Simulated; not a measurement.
**SnO2: interstitial H**

What does interstitial H do to the electrons of SnO2 (Pbcn host)? The defect is relaxed in a supercell and its densities are compared with the perfect crystal's.

Computed with an electronic-structure code (DFT PBE, scalar-relativistic, plane waves, PAW, unless a step's input says otherwise).

**1. Starting point**

It takes space group Pbcn (No. 60, orthorhombic). The conventional cell has a = 4.735 Å, b = 5.751 Å, c = 5.247 Å, α = 90.00°, β = 90.00°, γ = 90.00°. Around Sn (site symmetry 2) lie 6 O at 2.04 to 2.11 Å. Around O (site symmetry 1) lie 3 Sn at 2.04 to 2.11 Å.

As a file:

```cif
data_structure
_symmetry_space_group_name_H-M 'P 1'
_symmetry_Int_Tables_number 1
_cell_length_a 9.1119
_cell_length_b 9.1119
_cell_length_c 9.1119
_cell_angle_alpha 117.380
_cell_angle_beta 101.731
_cell_angle_gamma 109.681
_cell_volume 571.55
loop_
_atom_site_label
_atom_site_type_symbol
_atom_site_fract_x
_atom_site_fract_y
_atom_site_fract_z
_atom_site_occupancy
Sn1 Sn 0.70772 0.12500 0.08272 1
Sn2 Sn 0.20772 0.62500 0.08272 1
Sn3 Sn 0.20772 0.12500 0.58272 1
Sn4 Sn 0.70772 0.62500 0.58272 1
Sn5 Sn 0.54228 0.12500 0.41728 1
Sn6 Sn 0.04228 0.62500 0.41728 1
Sn7 Sn 0.04228 0.12500 0.91728 1
Sn8 Sn 0.54228 0.62500 0.91728 1
Sn9 Sn 0.29228 0.37500 0.41728 1
Sn10 Sn 0.79228 0.87500 0.41728 1
Sn11 Sn 0.79228 0.37500 0.91728 1
Sn12 Sn 0.29228 0.87500 0.91728 1
Sn13 Sn 0.45772 0.37500 0.08272 1
Sn14 Sn 0.95772 0.87500 0.08272 1
Sn15 Sn 0.95772 0.37500 0.58272 1
Sn16 Sn 0.45772 0.87500 0.58272 1
O1 O 0.84286 0.40445 0.16871 1
O2 O 0.34286 0.90445 0.16871 1
O3 O 0.34286 0.40445 0.66871 1
O4 O 0.84286 0.90445 0.66871 1
O5 O 0.90714 0.07585 0.06159 1
O6 O 0.40714 0.57585 0.06159 1
O7 O 0.40714 0.07585 0.56159 1
O8 O 0.90714 0.57585 0.56159 1
O9 O 0.73574 0.17415 0.33129 1
O10 O 0.23574 0.67415 0.33129 1
O11 O 0.23574 0.17415 0.83129 1
O12 O 0.73574 0.67415 0.83129 1
O13 O 0.51426 0.34555 0.43841 1
O14 O 0.01426 0.84555 0.43841 1
O15 O 0.01426 0.34555 0.93841 1
O16 O 0.51426 0.84555 0.93841 1
O17 O 0.48574 0.15445 0.06159 1
O18 O 0.98574 0.65445 0.06159 1
O19 O 0.98574 0.15445 0.56159 1
O20 O 0.48574 0.65445 0.56159 1
O21 O 0.26426 0.32585 0.16871 1
O22 O 0.76426 0.82585 0.16871 1
O23 O 0.76426 0.32585 0.66871 1
O24 O 0.26426 0.82585 0.66871 1
O25 O 0.09286 0.42415 0.43841 1
O26 O 0.59286 0.92415 0.43841 1
O27 O 0.59286 0.42415 0.93841 1
O28 O 0.09286 0.92415 0.93841 1
O29 O 0.15714 0.09555 0.33129 1
O30 O 0.65714 0.59555 0.33129 1
O31 O 0.65714 0.09555 0.83129 1
O32 O 0.15714 0.59555 0.83129 1
```

The runs take a perfect supercell of 48 atoms; the defect goes to fractional position (0.833, 0.583, 0.333).

**2. The perfect supercell**

File input.yaml:

```yaml
crystal:
  lattice:
    - [-4.735146, 5.750912, 5.247114]
    - [4.735146, -5.750912, 5.247114]
    - [4.735146, 5.750912, -5.247114]
  atoms:
    - { symbol: Sn, position: [0.707724, 0.125, 0.082724] }
    - { symbol: Sn, position: [0.207724, 0.625, 0.082724] }
    - { symbol: Sn, position: [0.207724, 0.125, 0.582724] }
    - { symbol: Sn, position: [0.707724, 0.625, 0.582724] }
    - { symbol: Sn, position: [0.542276, 0.125, 0.417276] }
    - { symbol: Sn, position: [0.042276, 0.625, 0.417276] }
    - { symbol: Sn, position: [0.042276, 0.125, 0.917276] }
    - { symbol: Sn, position: [0.542276, 0.625, 0.917276] }
    - { symbol: Sn, position: [0.292276, 0.375, 0.417276] }
    - { symbol: Sn, position: [0.792276, 0.875, 0.417276] }
    - { symbol: Sn, position: [0.792276, 0.375, 0.917276] }
    - { symbol: Sn, position: [0.292276, 0.875, 0.917276] }
    - { symbol: Sn, position: [0.457724, 0.375, 0.082724] }
    - { symbol: Sn, position: [0.957724, 0.875, 0.082724] }
    - { symbol: Sn, position: [0.957724, 0.375, 0.582724] }
    - { symbol: Sn, position: [0.457724, 0.875, 0.582724] }
    - { symbol: O, position: [0.842864, 0.404454, 0.168714] }
    - { symbol: O, position: [0.342864, 0.904454, 0.168714] }
    - { symbol: O, position: [0.342864, 0.404454, 0.668714] }
    - { symbol: O, position: [0.842864, 0.904454, 0.668714] }
    - { symbol: O, position: [0.907136, 0.075851, 0.061591] }
    - { symbol: O, position: [0.407136, 0.575851, 0.061591] }
    - { symbol: O, position: [0.407136, 0.075851, 0.561591] }
    - { symbol: O, position: [0.907136, 0.575851, 0.561591] }
    - { symbol: O, position: [0.73574, 0.174149, 0.331286] }
    - { symbol: O, position: [0.23574, 0.674149, 0.331286] }
    - { symbol: O, position: [0.23574, 0.174149, 0.831286] }
    - { symbol: O, position: [0.73574, 0.674149, 0.831286] }
    - { symbol: O, position: [0.51426, 0.345546, 0.438409] }
    - { symbol: O, position: [0.01426, 0.845546, 0.438409] }
    - { symbol: O, position: [0.01426, 0.345546, 0.938409] }
    - { symbol: O, position: [0.51426, 0.845546, 0.938409] }
    - { symbol: O, position: [0.48574, 0.154454, 0.061591] }
    - { symbol: O, position: [0.98574, 0.654454, 0.061591] }
    - { symbol: O, position: [0.98574, 0.154454, 0.561591] }
    - { symbol: O, position: [0.48574, 0.654454, 0.561591] }
    - { symbol: O, position: [0.26426, 0.325851, 0.168714] }
    - { symbol: O, position: [0.76426, 0.825851, 0.168714] }
    - { symbol: O, position: [0.76426, 0.325851, 0.668714] }
    - { symbol: O, position: [0.26426, 0.825851, 0.668714] }
    - { symbol: O, position: [0.092864, 0.424149, 0.438409] }
    - { symbol: O, position: [0.592864, 0.924149, 0.438409] }
    - { symbol: O, position: [0.592864, 0.424149, 0.938409] }
    - { symbol: O, position: [0.092864, 0.924149, 0.938409] }
    - { symbol: O, position: [0.157136, 0.095546, 0.331286] }
    - { symbol: O, position: [0.657136, 0.595546, 0.331286] }
    - { symbol: O, position: [0.657136, 0.095546, 0.831286] }
    - { symbol: O, position: [0.157136, 0.595546, 0.831286] }
basis:
  ecutwfc: 420
  fft_grid_basis: typed
kpoints:
  mp_grid: { grid: [2, 2, 2] }
hamiltonian:
  xc: pbe
  pseudopotentials: { kind: paw }
scf:
  occupations: { method: gaussian, width: 0.05 }
output:
  forces: true
  stress: false
  eigenvalues: true
  bader: false
  write_density: true
  volumetric_format: npy
```

On the command line:

```
dft run input.yaml --threads 4 --pin off --max-ram 10240MiB --backend cpu --events-out ev --progress --plain --runs-dir out
```

What it wrote, shortened:

```text
Warning: the atoms were moved onto the symmetric positions of the space group found under crystal.symmetry.tolerance 1.0e-5 (fractional; no operation is sought that the atoms, as they stand in a round, miss by more than twice it, and no atom is moved by as much as it), and the run uses [...]
Warning: RAYON_NUM_THREADS=4 ignored (pool sized by the plan → 4); use --threads N
[...]
Pseudopotentials: kind: paw
Pseudopotential: Sn, paw, valence charge 14, recommended cutoff 420 eV (normal), Sn.paw
Pseudopotential: O, paw, valence charge 6, recommended cutoff 420 eV (normal), O.paw
Functional definition: PBE
[...]
Crystal: 48 atoms, lattice volume = 571.545 Å³
Basis set: ecut = 420 eV, 11169 PW (Γ), exchange–correlation on 128×128×128 points (8 copies of the dense FFT grid, shifted against one another)
[...]
SCF iter   7: F=-114542.440256 eV  HF=-114542.440256 eV  |F-HF|=5.53e-10  |Δ(HF+E_count)|=   1.03e-7  Δρ=1.70e-6  dr2=1.94e-8  ethr=2.40e-11  ⟨swp⟩=11.8  Hψ=5195  notcnv=0
[...]
SCF converged after 7 iterations
Free energy (F): -114542.440256 eV
[...]
E sigma→0 (E₀):  -114542.440256 eV
Fermi energy:    9.922325 eV
[...]
--- Forces (eV/Å), atoms counted from 1 ---
  atom   1  Sn    -0.00000000     0.04409564     0.00000000
  atom   2  Sn    -0.00000000     0.04409564     0.00000000
  atom   3  Sn    -0.00000000     0.04409564     0.00000000
  atom   4  Sn    -0.00000000     0.04409564     0.00000000
  atom   5  Sn    -0.00000000    -0.04409564    -0.00000000
  atom   6  Sn     0.00000000    -0.04409564    -0.00000000
  atom   7  Sn     0.00000000    -0.04409564    -0.00000000
  atom   8  Sn    -0.00000000    -0.04409564    -0.00000000
[...]
--- Band table (eV; the first three rows and the last of 5) ---
[...]
```

Wall time 4.6 s (4 threads of AMD EPYC 9R45 (Zen 5), shared host); peak memory 3.2 GiB.

**3. Relaxing the defect cell**

Atoms within 3.2 Å of the site are nudged at random by about 0.03 Å, and the nearest get small starting moments, so that symmetry and spin can break.

File input.yaml:

```yaml
crystal:
  lattice:
    - [-4.735146, 5.750912, 5.247114]
    - [4.735146, -5.750912, 5.247114]
    - [4.735146, 5.750912, -5.247114]
  atoms:
    - { symbol: Sn, position: [0.707724, 0.125, 0.082724] }
    - { symbol: Sn, position: [0.207724, 0.625, 0.082724] }
    - { symbol: Sn, position: [0.207724, 0.125, 0.582724] }
    - { symbol: Sn, position: [0.7048596602, 0.6268419814, 0.5833947996] }
    - { symbol: Sn, position: [0.542276, 0.125, 0.417276] }
    - { symbol: Sn, position: [0.0388682326, 0.6214694618, 0.411717236], spin: 0.5 }
    - { symbol: Sn, position: [0.042276, 0.125, 0.917276] }
    - { symbol: Sn, position: [0.542276, 0.625, 0.917276] }
    - { symbol: Sn, position: [0.292276, 0.375, 0.417276] }
    - { symbol: Sn, position: [0.7914433626, 0.8737275352, 0.4165054164] }
    - { symbol: Sn, position: [0.792276, 0.375, 0.917276] }
    - { symbol: Sn, position: [0.292276, 0.875, 0.917276] }
    - { symbol: Sn, position: [0.4558380605, 0.3740121323, 0.0815991833] }
    - { symbol: Sn, position: [0.957724, 0.875, 0.082724] }
    - { symbol: Sn, position: [0.957724, 0.375, 0.582724] }
    - { symbol: Sn, position: [0.457724, 0.875, 0.582724] }
    - { symbol: O, position: [0.8415149214, 0.4005368486, 0.1631441455], spin: 0.5 }
    - { symbol: O, position: [0.342864, 0.904454, 0.168714] }
    - { symbol: O, position: [0.342864, 0.404454, 0.668714] }
    - { symbol: O, position: [0.8479196153, 0.9071069001, 0.6676038059] }
    - { symbol: O, position: [0.907136, 0.075851, 0.061591] }
    - { symbol: O, position: [0.407136, 0.575851, 0.061591] }
    - { symbol: O, position: [0.407136, 0.075851, 0.561591] }
    - { symbol: O, position: [0.9085944215, 0.5833182827, 0.5625786202] }
    - { symbol: O, position: [0.73574, 0.174149, 0.331286] }
    - { symbol: O, position: [0.23574, 0.674149, 0.331286] }
    - { symbol: O, position: [0.23574, 0.174149, 0.831286] }
    - { symbol: O, position: [0.73574, 0.674149, 0.831286] }
    - { symbol: O, position: [0.51426, 0.345546, 0.438409] }
    - { symbol: O, position: [0.0118365281, 0.8420624955, 0.4320096216] }
    - { symbol: O, position: [0.01426, 0.345546, 0.938409] }
    - { symbol: O, position: [0.51426, 0.845546, 0.938409] }
    - { symbol: O, position: [0.48574, 0.154454, 0.061591] }
    - { symbol: O, position: [0.98574, 0.654454, 0.061591] }
    - { symbol: O, position: [0.98574, 0.154454, 0.561591] }
    - { symbol: O, position: [0.48574, 0.654454, 0.561591] }
    - { symbol: O, position: [0.26426, 0.325851, 0.168714] }
    - { symbol: O, position: [0.76426, 0.825851, 0.168714] }
    - { symbol: O, position: [0.76426, 0.325851, 0.668714] }
    - { symbol: O, position: [0.26426, 0.825851, 0.668714] }
    - { symbol: O, position: [0.092864, 0.424149, 0.438409] }
    - { symbol: O, position: [0.592864, 0.924149, 0.438409] }
    - { symbol: O, position: [0.5849135054, 0.4215465231, 0.9331186816] }
    - { symbol: O, position: [0.092864, 0.924149, 0.938409] }
    - { symbol: O, position: [0.157136, 0.095546, 0.331286] }
    - { symbol: O, position: [0.6594804654, 0.5984468116, 0.332851474], spin: 0.5 }
    - { symbol: O, position: [0.657136, 0.095546, 0.831286] }
    - { symbol: O, position: [0.157136, 0.595546, 0.831286] }
    - { symbol: H, position: [0.8334491026, 0.5860230334, 0.3322962847], spin: 0.5 }
magnetization:
  spin_polarized: true
basis:
  ecutwfc: 420
  fft_grid_basis: typed
kpoints:
  mp_grid: { grid: [2, 2, 2] }
hamiltonian:
  xc: pbe
  pseudopotentials: { kind: paw }
scf:
  occupations: { method: gaussian, width: 0.05 }
output:
  forces: true
  stress: false
  eigenvalues: false
  bader: false
  write_density: false
  volumetric_format: npy
  populations: true
relax:
  adjacent_minimum: "off"
  max_steps: 30
  f_tol: 0.05
```

On the command line:

```
dft run input.yaml --threads 4 --pin off --max-ram 10240MiB --backend cpu --events-out ev --progress --plain --runs-dir out
```

What it wrote:

```text
settings of this run that can trade accuracy for cost: output.eigenvalues: false. Do not mix this run's numbers with those of runs without the same settings; the input reference describes each key
Warning: RAYON_NUM_THREADS=4 ignored (pool sized by the plan → 4); use --threads N
Engine: dft, x86_64-unknown-linux-gnu
Pseudopotentials: kind: paw
Pseudopotential: Sn, paw, valence charge 14, recommended cutoff 420 eV (normal), Sn.paw
Pseudopotential: O, paw, valence charge 6, recommended cutoff 420 eV (normal), O.paw
Pseudopotential: H, paw, valence charge 1, recommended cutoff 420 eV (normal), H.paw
Functional definition: PBE
  parameter kappa = 0.804
  parameter beta = 0.06672455060314922
  exchange = pbe_x(kappa = kappa, mu = beta*pi^2/3)
  correlation = pbe_c(beta = beta)
Crystal: 49 atoms, lattice volume = 571.545 Å³
Basis set: ecut = 420 eV, 11169 PW (Γ), exchange–correlation on 128×128×128 points (8 copies of the dense FFT grid, shifted against one another)
Bands: 259, of which v1, the nominal top of the filled ones, is band 209 counted from 1 (208 counted from 0)
Symmetry: 1 space group operations
Space group: P1 (ITA 1), of the structure as read, at distance tolerance 8.3e-5 Å
Magnetic group: BNS 1.1 (UNI 1), of the structure as read, at distance tolerance 8.3e-5 Å
k-points: 8
Non-local potential: Sn, projectors of the file, l = 0: 2, l = 1: 2, l = 2: 2, l = 3: 2
Non-local potential: O, projectors of the file, l = 0: 2, l = 1: 2, l = 2: 1
Non-local potential: H, projectors of the file, l = 0: 2, l = 1: 1
PAW form: soft (Blöchl's): semilocal exchange-correlation on the pseudo side does not see the compensation charge
PAW one-centre angular grid: Sn, 590 points (default); XC on 64 Gauss nodes
PAW one-centre angular grid: O, 110 points (default); XC on 64 Gauss nodes
PAW one-centre angular grid: H, 110 points (default); XC on 64 Gauss nodes
Initial density: superposition of atomic densities (chi_scale 0.1, normalization cell, long waves kept (reshape's long-wave potential 0.05 eV rms))
Starting moments: Σ|m| = 2 μB on 4 of 49 sites
Initial wavefunctions: pseudopotential atomic-orbital guess
Functional: x = pbe(κ = 0.804, μ = 0.2195149727645171), c = pbe(β = 0.06672455060314922)
SCF iter   1: F=—  HF=-114563.039014 eV  |F-HF|=—  |Δ(HF+E_count)|=         —  Δρ=4.58e-2 (↑4.37e-2 ↓4.58e-2)  dr2=3.20e1  dr2_m=4.08e-1  M=0.750 μB ∫|m|=0.862 μB  β_m=0.30  ethr=3.10e-3  ⟨swp⟩=5.0  Hψ=15098  notcnv=0  defer=354
preconditioner: auto → Kerker (q_TF=auto, 2.589 Å⁻¹)  [metal: Δε(μ)=0.036 eV  Ē_g=20.129 eV  σ=0.050 eV  W_gap=0.38  n_scr=170 (ndim 8)  ℏωp=31.7 eV  f_vac=0.000  D(μ)=3.22/eV (n_scr^D=12)]
spin=Collinear: Kerker preconditioning applied to the charge; magnetization (m = ρ↑ − ρ↓) channel mixes plain (no charge-response kernel on spin).
SCF iter   2: F=—  HF=-114558.179995 eV  |F-HF|=—  |Δ(HF+E_count)|=    4.86e0  Δρ=3.12e-2 (↑2.97e-2 ↓3.12e-2)  dr2=1.39e1  dr2_m=2.15e-1  M=0.750 μB ∫|m|=0.841 μB  β_m=0.30  ethr=3.10e-3  ⟨swp⟩=2.0  Hψ=4888  notcnv=0  defer=687
SCF iter   3: F=—  HF=-114555.028287 eV  |F-HF|=—  |Δ(HF+E_count)|=    3.15e0  Δρ=1.39e-2 (↑1.34e-2 ↓1.39e-2)  dr2=1.92e0  dr2_m=1.17e-1  M=0.750 μB ∫|m|=0.824 μB  β_m=0.30  ethr=3.10e-3  ⟨swp⟩=2.0  Hψ=5518  notcnv=0  defer=687
SCF iter   4: F=—  HF=-114554.794593 eV  |F-HF|=—  |Δ(HF+E_count)|=   2.34e-1  Δρ=4.90e-3 (↑4.90e-3 ↓4.53e-3)  dr2=1.81e-1  dr2_m=6.52e-2  M=0.750 μB ∫|m|=0.810 μB  β_m=0.30  ethr=4.60e-4  ⟨swp⟩=3.1  Hψ=8227  notcnv=0  defer=686
SCF iter   5: F=—  HF=-114554.837205 eV  |F-HF|=—  |Δ(HF+E_count)|=   4.26e-2  Δρ=3.70e-3 (↑3.70e-3 ↓3.50e-3)  dr2=1.18e-1  dr2_m=3.55e-2  M=0.750 μB ∫|m|=0.806 μB  β_m=0.30  ethr=4.34e-5  ⟨swp⟩=1.1  Hψ=3460  notcnv=0  defer=686
SCF iter   6: F=—  HF=-114554.909621 eV  |F-HF|=—  |Δ(HF+E_count)|=   7.24e-2  Δρ=2.22e-3 (↑1.89e-3 ↓2.22e-3)  dr2=1.37e-2  dr2_m=1.95e-2  M=0.750 μB ∫|m|=0.803 μB  β_m=0.30  ethr=2.83e-5  ⟨swp⟩=2.1  Hψ=5712  notcnv=0  defer=686
[... 116 lines left out ...]
    - { symbol: O, position: [0.8360262967549003, 0.899222400083532, 0.6631238469739851] }
    - { symbol: O, position: [0.9085119282158339, 0.07937754735457397, 0.0667356912287505] }
    - { symbol: O, position: [0.4090154481760505, 0.5777777328921622, 0.06699053717882336] }
    - { symbol: O, position: [0.414467758353699, 0.08025093600290525, 0.5671333733055717] }
    - { symbol: O, position: [0.9140064208179177, 0.5810639548043187, 0.5646412844785385] }
    - { symbol: O, position: [0.7391132974782082, 0.1737140975871287, 0.33295261479082255] }
    - { symbol: O, position: [0.24403284679694512, 0.6759976112283661, 0.3346573665651899] }
    - { symbol: O, position: [0.22666033686079692, 0.16412103982027856, 0.8238822172616596] }
    - { symbol: O, position: [0.7380558157726115, 0.6727309573505749, 0.837968202974632] }
    - { symbol: O, position: [0.5169086660997533, 0.34626943469208316, 0.4348705560976075] }
    - { symbol: O, position: [0.016235764546931847, 0.8467780345529469, 0.4371313151602936] }
    - { symbol: O, position: [0.011744029701971748, 0.3480623626747258, 0.9425957059484856] }
    - { symbol: O, position: [0.5142429877422611, 0.8464853054492314, 0.9352765928397616] }
    - { symbol: O, position: [0.48536253101837307, 0.15576463963596215, 0.06398218054849347] }
    - { symbol: O, position: [0.9882528845363867, 0.6578866431253001, 0.06809824138907355] }
    - { symbol: O, position: [0.9926423311012555, 0.1611579260559852, 0.5687467004870749] }
    - { symbol: O, position: [0.49345171823223033, 0.6540960997873617, 0.5558424265088119] }
    - { symbol: O, position: [0.25994147080767194, 0.32553548458145143, 0.16596520674637238] }
    - { symbol: O, position: [0.7647702434395104, 0.8282692706002497, 0.17079144228066212] }
    - { symbol: O, position: [0.7656909498845865, 0.33070812926375115, 0.6682930626027644] }
    - { symbol: O, position: [0.27190281023599117, 0.8326643154931086, 0.673118407414447] }
    - { symbol: O, position: [0.09403653310877202, 0.42383936216342866, 0.435323141792883] }
    - { symbol: O, position: [0.5939886338559357, 0.9218260641800946, 0.4351626829821467] }
    - { symbol: O, position: [0.586938010990837, 0.42073769559077223, 0.9345777702166149] }
    - { symbol: O, position: [0.08772602978303648, 0.9207443586720103, 0.9336231993115636] }
    - { symbol: O, position: [0.16351958833545477, 0.09770371938708174, 0.3325056312975669] }
    - { symbol: O, position: [0.6675592879203733, 0.5800352317771105, 0.3165374050104678] }
    - { symbol: O, position: [0.6664856100370399, 0.10143733101111096, 0.8371945979970706] }
    - { symbol: O, position: [0.1613228819586059, 0.5960716102358086, 0.8333265300317649] }
    - { symbol: H, position: [0.7420062161052194, 0.5221363869386187, 0.26808771632116385] }
--- Löwdin populations: 49 sites ---
  site symbol       q [e]    m [muB]
     0     Sn     12.3056    -0.0000
     1     Sn     12.2875     0.0000
     2     Sn     12.2920     0.0000
     3     Sn     12.3069    -0.0000
     4     Sn     12.2950     0.0000
     5     Sn     12.3092    -0.0000
     6     Sn     12.2987    -0.0000
     7     Sn     12.2918     0.0000
     8     Sn     12.2901     0.0000
     9     Sn     12.3061     0.0000
    10     Sn     12.3061    -0.0000
    11     Sn     12.2932     0.0000
    12     Sn     12.2949    -0.0000
    13     Sn     12.2924    -0.0000
    14     Sn     12.2933    -0.0000
    15     Sn     12.2962     0.0000
    16      O      6.7819     0.0000
    17      O      6.8025    -0.0000
    18      O      6.8032    -0.0000
    19      O      6.7947     0.0000
    20      O      6.7995     0.0000
    21      O      6.8006    -0.0000
    22      O      6.8006    -0.0000
    23      O      6.8046     0.0000
    24      O      6.8010    -0.0000
    25      O      6.8013    -0.0000
    26      O      6.8005    -0.0000
    27      O      6.8022     0.0000
    28      O      6.7989    -0.0000
    29      O      6.8068    -0.0000
    30      O      6.8023     0.0000
    31      O      6.8037    -0.0000
    32      O      6.8047    -0.0000
    33      O      6.8001     0.0000
    34      O      6.8035     0.0000
    35      O      6.8028    -0.0000
    36      O      6.8018    -0.0000
    37      O      6.8016    -0.0000
    38      O      6.8028    -0.0000
    39      O      6.8002     0.0000
    40      O      6.8006     0.0000
    41      O      6.7986    -0.0000
    42      O      6.8042    -0.0000
    43      O      6.8011     0.0000
    44      O      6.8014    -0.0000
    45      O      6.6936     0.0000
    46      O      6.7975    -0.0000
    47      O      6.8020     0.0000
    48      H      0.6534    -0.0000
  spilling = 0.004956 (of n_electrons = 417.000000)
settings of this run that can trade accuracy for cost: output.eigenvalues: false. Do not mix this run's numbers with those of runs without the same settings; the input reference describes each key
```

Run time: 2 min. Hardware: 4 threads of AMD EPYC 9R45 (Zen 5), shared host; peak memory 4 GiB.

| step | energy from step 1 (eV) | largest force component (eV/Å) |
| --- | --- | --- |
| 1 | 0.000 | 3.269 |
| 2 | -0.822 | 1.608 |
| 3 | -1.778 | 2.375 |
| 4 | -2.661 | 0.780 |
| 5 | -2.797 | 1.715 |
| 6 | -2.836 | 0.600 |
| 7 | -2.889 | 0.060 |
| 8 | -2.890 | 0.027 |

(Part 1 of 3 ends here.)
